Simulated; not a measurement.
**The series with 14 electrons, Si to Ds⁹⁶⁺**

What does a rising nuclear charge do to the levels of a fixed set of electrons? The series is run ion by ion, each ion in its NIST ground configuration.

Program: a radial shooting solver on a logarithmic mesh, Libxc functionals. Level of theory: scalar-relativistic Kohn-Sham, PBE, spin-polarised, spherical densities, point nucleus; open shells are filled with parallel spins first. These are calculated values, not measurements, unless marked.

### 1 Starting point

```
electrons     : 14
ions          : Si, Ti⁸⁺, Zn¹⁶⁺, Sr²⁴⁺, Pd³²⁺, Xe⁴⁰⁺, Sm⁴⁸⁺, Yb⁵⁶⁺, Pt⁶⁴⁺, Rn⁷²⁺, Pu⁸⁰⁺, No⁸⁸⁺, Ds⁹⁶⁺
configuration : NIST ground configuration of each
```

In the logs a row gives level, spin channel, occupation and eigenvalue; Etot, Ekin, Encl (electron-nucleus), Eh (Hartree) and Exc are energies, all in hartree; err is the last residual, it the number of iterations.

### 2 Si, [Ne] 3s2 3p2

Input:

```text
Z 14
configuration [Ne] 3s2 3p2
relativity scalar-relativistic
functional pbe,pbe
spin polarised
nucleus point
c 137.035999084
```

What it wrote:

```text
1s      1   1.0000         -65.62414679
2s      1   1.0000          -5.11957333
2p      1   3.0000          -3.50568034
3s      1   1.0000          -0.41799509
3p      1   2.0000          -0.16981285
1s      2   1.0000         -65.61888831
2s      2   1.0000          -5.11371226
2p      2   3.0000          -3.49793219
3s      2   1.0000          -0.35624163
3p      2   0.0000          -0.10993299
Etot -289.8661153912253
Ekin 290.58789631713114
Encl -692.0490272016657
Eh 132.28269310453118
Exc -20.68767761122196
err 3.0114727796011974e-10
it 14
```

Highest occupied level: 3p up at -4.621 eV.

From the orbitals of this run (lengths in bohr):

```csv
level,occupation,energy (eV),<r>,outermost maximum (interpolated),90 % within,nodes
2s up,1,-139.31,0.5680,0.454,0.895,1
2s down,1,-139.15,0.5680,0.455,0.895,1
2p up,3,-95.394,0.5377,0.388,0.904,0
2p down,3,-95.184,0.5376,0.388,0.904,0
3s up,1,-11.374,2.163,1.80,3.29,2
3s down,1,-9.694,2.163,1.77,3.32,2
3p up,2,-4.621,2.746,2.16,4.33,1
3p down,0,-2.991,2.867,2.15,4.62,1
```

Radial density 4πr²ρ:

```csv
r (bohr),4πr²ρ (e/bohr)
0.00462,0.4296
0.00672,0.8556
0.00979,1.659
0.0144,3.132
0.0209,5.509
0.0305,8.919
0.0448,12.90
0.0652,15.60
0.0957,15.00
0.139,11.54
0.203,9.720
0.298,12.49
0.434,14.23
0.638,9.467
0.929,3.447
1.35,1.705
1.99,1.853
2.89,1.115
4.21,0.3022
6.18,0.03486
```

### 3 Ti⁸⁺, [Ne] 3s2 3p2

Input:

```text
Z 22
configuration [Ne] 3s2 3p2 4s0 3d0
relativity scalar-relativistic
functional pbe,pbe
spin polarised
nucleus point
c 137.035999084
```

What it wrote:

```text
1s      1   1.0000        -185.42287203
2s      1   1.0000         -25.95068679
2p      1   3.0000         -22.59061002
3s      1   1.0000          -7.59317290
3p      1   2.0000          -6.64494327
4s      1   0.0000          -3.39902926
3d      1   0.0000          -5.23065940
1s      2   1.0000        -185.38601998
2s      2   1.0000         -25.91791594
2p      2   3.0000         -22.54441097
3s      2   1.0000          -7.39414276
3p      2   0.0000          -6.45135826
4s      2   0.0000          -3.32758341
3d      2   0.0000          -5.06042746
Etot -830.7905160371683
Ekin 838.2217789714769
Encl -1887.2074079943914
Eh 255.3191091801839
Exc -37.12399619443777
err 3.1875318629654707e-09
it 13
```

3p up is the highest filled level (-180.82 eV).

### 4 Zn¹⁶⁺, [Ne] 3s2 3p2

Changes since step 3:

```diff
@@ -1,2 +1,2 @@
-Z 22
+Z 30
 configuration [Ne] 3s2 3p2 4s0 3d0
```

What it wrote:

```text
1s      1   1.0000        -371.70597823
2s      1   1.0000         -63.61176211
2p      1   3.0000         -58.09116275
3s      1   1.0000         -22.21324923
3p      1   2.0000         -20.48295129
4s      1   0.0000         -10.99283041
3d      1   0.0000         -17.97096885
1s      2   1.0000        -371.63460180
2s      2   1.0000         -63.55184634
2p      2   3.0000         -58.00699393
3s      2   1.0000         -21.89310235
3p      2   0.0000         -20.16783919
4s      2   0.0000         -10.87820735
3d      2   0.0000         -17.70227473
Etot -1665.1854607855034
Ekin 1694.402288166106
Encl -3683.0268831730264
Eh 377.0938020321404
Exc -53.65466781072335
err 1.0516123804508888e-09
it 13
```

3p up is the highest filled level (-557.37 eV).

### 5 Sr²⁴⁺, [Ne] 3s2 3p2

Changes since step 4:

```diff
@@ -1,2 +1,2 @@
-Z 30
+Z 38
 configuration [Ne] 3s2 3p2 4s0 3d0
```

What it wrote:

```text
1s      1   1.0000        -626.45983398
2s      1   1.0000        -118.50321879
2p      1   3.0000        -110.03786450
3s      1   1.0000         -44.33254334
3p      1   2.0000         -41.61977190
4s      1   0.0000         -22.76258755
3d      1   0.0000         -37.91039872
1s      2   1.0000        -626.35264420
2s      2   1.0000        -118.41588262
2p      2   3.0000        -109.91577671
3s      2   1.0000         -43.89261272
3p      2   0.0000         -41.18381292
4s      2   0.0000         -22.60427910
3d      2   0.0000         -37.54608048
Etot -2800.8446668398124
Ekin 2881.9090298526226
Encl -6112.777140415283
Eh 500.54752338555505
Exc -70.524079662707
err 5.351261347227892e-10
it 13
```

The top filled level is 3p up, -1132.5 eV.

### 6 Pd³²⁺, [Ne] 3s2 3p2

Changes since step 5:

```diff
@@ -1,2 +1,2 @@
-Z 38
+Z 46
 configuration [Ne] 3s2 3p2 4s0 3d0
```

What it wrote:

```text
1s      1   1.0000        -952.74801984
2s      1   1.0000        -191.49425278
2p      1   3.0000        -178.72528879
3s      1   1.0000         -74.22450320
3p      1   2.0000         -70.16514766
4s      1   0.0000         -38.81840125
3d      1   0.0000         -65.04189675
1s      2   1.0000        -952.60386635
2s      2   1.0000        -191.37926666
2p      2   3.0000        -178.56500219
3s      2   1.0000         -73.66352789
3p      2   0.0000         -69.60741757
4s      2   0.0000         -38.61514792
3d      2   0.0000         -64.58104911
Etot -4249.197860553745
Ekin 4434.44982918079
Encl -9222.520750242842
Eh 626.7555207070025
Exc -87.88246019869582
err 4.658941477520926e-09
it 14
```

3p up is the highest filled level (-1909.3 eV).

### 7 Xe⁴⁰⁺, [Ne] 3s2 3p2

Changes since step 6:

```diff
@@ -1,2 +1,2 @@
-Z 46
+Z 54
 configuration [Ne] 3s2 3p2 4s0 3d0
```

What it wrote:

```text
1s      1   1.0000       -1354.77620162
2s      1   1.0000        -283.82345462
2p      1   3.0000        -264.56567266
3s      1   1.0000        -112.29064614
3p      1   2.0000        -106.28735132
4s      1   0.0000         -59.33188423
3d      1   0.0000         -99.40183697
1s      2   1.0000       -1354.59386641
2s      2   1.0000        -283.68058203
2p      2   3.0000        -264.36670240
3s      2   1.0000        -111.60611019
3p      2   0.0000        -105.60615558
4s      2   0.0000         -59.08183812
3d      2   0.0000         -98.84230520
Etot -6025.648580883168
Ekin 6399.576492108099
Encl -13076.000498693908
Eh 756.6644668617579
Exc -105.88904115911693
err 7.806756476733163e-09
it 13
```

Highest occupied level: 3p up at -2892.2 eV.

### 8 Sm⁴⁸⁺, [Ne] 3s2 3p2

Changes since step 7:

```diff
@@ -1,2 +1,2 @@
-Z 54
+Z 62
 configuration [Ne] 3s2 3p2 4s0 3d0
```

What it wrote:

```text
1s      1   1.0000       -1838.18428579
2s      1   1.0000        -397.17931687
2p      1   3.0000        -368.07815559
3s      1   1.0000        -159.07874969
3p      1   2.0000        -150.20408049
4s      1   0.0000         -84.53872034
3d      1   0.0000        -141.04853969
1s      2   1.0000       -1837.96246260
2s      2   1.0000        -397.00825783
2p      2   3.0000        -367.83985338
3s      2   1.0000        -158.26722352
3p      2   0.0000        -149.39710199
4s      2   0.0000         -84.23938258
3d      2   0.0000        -140.38733340
Etot -8150.469519424942
Ekin 8843.845332574383
Encl -17760.878115592597
Eh 891.2955165363016
Exc -124.73225294302961
err 5.4863323576758865e-09
it 13
```

3p up is the highest filled level (-4087.3 eV).

### 9 Yb⁵⁶⁺, [Ne] 3s2 3p2

Changes since step 8:

```diff
@@ -1,2 +1,2 @@
-Z 62
+Z 70
 configuration [Ne] 3s2 3p2 4s0 3d0
```

What it wrote:

```text
1s      1   1.0000       -2410.51327184
2s      1   1.0000        -533.84628163
2p      1   3.0000        -489.89063025
3s      1   1.0000        -215.32426631
3p      1   2.0000        -202.18303065
4s      1   0.0000        -114.75392053
3d      1   0.0000        -190.05738071
1s      2   1.0000       -2410.25061493
2s      2   1.0000        -533.64659740
2p      2   3.0000        -489.61219986
3s      2   1.0000        -214.38154536
3p      2   0.0000        -201.24731946
4s      2   0.0000        -114.40197971
3d      2   0.0000        -189.29073202
Etot -10650.214401060886
Ekin 11861.40757075693
Encl -23398.813891939983
Eh 1031.840264664267
Exc -144.64834454209944
err 4.122995733751676e-09
it 13
```

The top filled level is 3p up, -5501.7 eV.

### 10 Pt⁶⁴⁺, [Ne] 3s2 3p2

Changes since step 9:

```diff
@@ -1,2 +1,2 @@
-Z 70
+Z 78
 configuration [Ne] 3s2 3p2 4s0 3d0
```

What it wrote:

```text
1s      1   1.0000       -3081.94504506
2s      1   1.0000        -696.94118627
2p      1   3.0000        -630.74530232
3s      1   1.0000        -282.01812581
3p      1   2.0000        -262.54518122
4s      1   0.0000        -150.39797600
3d      1   0.0000        -246.51916712
1s      2   1.0000       -3081.64027854
2s      2   1.0000        -696.71217774
2p      2   3.0000        -630.42580594
3s      2   1.0000        -280.93935485
3p      2   0.0000        -261.47707146
4s      2   0.0000        -149.98903996
3d      2   0.0000        -245.64246705
Etot -13559.940727783427
Ekin 15588.82701356215
Encl -30162.581180873458
Eh 1179.7622218826853
Exc -165.94878235480485
err 3.291505482804202e-09
it 13
```

Highest occupied level: 3p up at -7144.2 eV.

### 11 Rn⁷²⁺, [Ne] 3s2 3p2

Changes since step 10:

```diff
@@ -1,2 +1,2 @@
-Z 78
+Z 86
 configuration [Ne] 3s2 3p2 4s0 3d0
```

What it wrote:

```text
1s      1   1.0000       -3866.51914910
2s      1   1.0000        -890.80585087
2p      1   3.0000        -791.50604943
3s      1   1.0000        -360.51815316
3p      1   2.0000        -331.66955511
4s      1   0.0000        -192.03980005
3d      1   0.0000        -310.53925747
1s      2   1.0000       -3866.17126457
2s      2   1.0000        -890.54634665
2p      2   3.0000        -791.14441035
3s      2   1.0000        -359.29804813
3p      2   0.0000        -330.46451807
4s      2   0.0000        -191.56796405
3d      2   0.0000        -309.54690643
Etot -16926.843518642305
Ekin 20232.142669188688
Encl -38306.865820159815
Eh 1336.9465546268295
Exc -189.06692229800817
err 2.781837058921341e-09
it 13
```

3p up is the highest filled level (-9025.2 eV).

### 12 Pu⁸⁰⁺, [Ne] 3s2 3p2

Changes since step 11:

```diff
@@ -1,2 +1,2 @@
-Z 86
+Z 94
 configuration [Ne] 3s2 3p2 4s0 3d0
```

What it wrote:

```text
1s      1   1.0000       -4784.25240751
2s      1   1.0000       -1121.69609506
2p      1   3.0000        -973.16616217
3s      1   1.0000        -452.74158585
3p      1   2.0000        -409.99898388
4s      1   0.0000        -240.47019707
3d      1   0.0000        -382.23654330
1s      2   1.0000       -4783.86101788
2s      2   1.0000       -1121.40406793
2p      2   3.0000        -972.76116429
3s      2   1.0000        -451.37491242
3p      2   0.0000        -408.65139664
4s      2   0.0000        -239.92732342
3d      2   0.0000        -381.12169521
Etot -20816.54981556801
Ekin 26120.25732898465
Encl -48228.11688437607
Eh 1505.9551871823137
Exc -214.64544735890905
err 2.4955811648145253e-09
it 13
```

3p up is the highest filled level (-11156.6 eV).

### 13 No⁸⁸⁺, [Ne] 3s2 3p2

Changes since step 12:

```diff
@@ -1,2 +1,2 @@
-Z 94
+Z 102
 configuration [Ne] 3s2 3p2 4s0 3d0
```

What it wrote:

```text
1s      1   1.0000       -5865.13620293
2s      1   1.0000       -1399.09062400
2p      1   3.0000       -1176.85346368
3s      1   1.0000        -561.52424601
3p      1   2.0000        -498.04613062
4s      1   0.0000        -296.83719401
3d      1   0.0000        -461.74149908
1s      2   1.0000       -5864.70220023
2s      2   1.0000       -1398.76246800
2p      2   3.0000       -1176.40374077
3s      2   1.0000        -560.00688692
3p      2   0.0000        -496.54890660
4s      2   0.0000        -296.21162863
3d      2   0.0000        -460.49563056
Etot -25324.934246493212
Ekin 33821.7267150943
Encl -60593.455094694305
Eh 1690.512272536841
Exc -243.71813943005128
err 2.3729618592378863e-09
it 13
```

The top filled level is 3p up, -13552.5 eV.

### 14 Ds⁹⁶⁺, [Ne] 3s2 3p2

Changes since step 13:

```diff
@@ -1,2 +1,2 @@
-Z 102
+Z 110
 configuration [Ne] 3s2 3p2 4s0 3d0
```

What it wrote:

```text
1s      1   1.0000       -7157.56063352
2s      1   1.0000       -1738.47048255
2p      1   3.0000       -1403.82431145
3s      1   1.0000        -691.36821662
3p      1   2.0000        -596.39750501
4s      1   0.0000        -362.92377537
3d      1   0.0000        -549.19171467
1s      2   1.0000       -7157.08749647
2s      2   1.0000       -1738.09956878
2p      2   3.0000       -1403.32829576
3s      2   1.0000        -689.69964568
3p      2   0.0000        -594.74145898
4s      2   0.0000        -362.19782434
3d      2   0.0000        -547.80385144
Etot -30602.942520725475
Ekin 44439.66086667151
Encl -76661.01682383452
Eh 1896.5565863018778
Exc -278.143149864343
err 2.4107373750192194e-09
it 13
```

Highest occupied level: 3p up at -16228.8 eV.

### 15 All runs together

```csv
ion,E (hartree),ε(2p down) (eV),ε(3s up) (eV),ε(3s down) (eV),ε(3p up) (eV),"ε(3p down, empty) (eV)",<r>(3p up) (bohr)
Si,-289.86612,-95.184,-11.374,-9.694,-4.621,-2.991,2.746
Ti⁸⁺,-830.79052,-613.46,-206.62,-201.20,-180.82,-175.55,0.9127
Zn¹⁶⁺,-1665.18546,-1578.5,-604.45,-595.74,-557.37,-548.79,0.5677
Sr²⁴⁺,-2800.84467,-2991.0,-1206.3,-1194.4,-1132.5,-1120.7,0.4127
Pd³²⁺,-4249.19786,-4859.0,-2019.8,-2004.5,-1909.3,-1894.1,0.3237
Xe⁴⁰⁺,-6025.64858,-7193.8,-3055.6,-3037.0,-2892.2,-2873.7,0.2656
Sm⁴⁸⁺,-8150.4695,-10009.4,-4328.8,-4306.7,-4087.3,-4065.3,0.2246
Yb⁵⁶⁺,-10650.2144,-13323.0,-5859.3,-5833.6,-5501.7,-5476.2,0.1940
Pt⁶⁴⁺,-13559.9407,-17154.8,-7674.1,-7644.7,-7144.2,-7115.2,0.1702
Rn⁷²⁺,-16926.8435,-21528,-9810.2,-9777.0,-9025.2,-8992.4,0.1511
Pu⁸⁰⁺,-20816.5498,-26470,-12319.7,-12282.5,-11156.6,-11120.0,0.1355
No⁸⁸⁺,-25324.9342,-32012,-15279.9,-15238.6,-13552.5,-13511.8,0.1223
Ds⁹⁶⁺,-30602.9425,-38187,-18813.1,-18767.7,-16228.8,-16183.7,0.1111
```

**Reading.** From Si to Ds⁹⁶⁺ the 3p up level deepens by a factor 3512 and shrinks by a factor 24.7. The order of these tabulated levels, which need not hold every outer shell, does not change along the series.

Timing: 13 timed runs behind this took 0.08 to 0.11 s of wall time each (median 0.09 s), on one thread (processor not recorded).
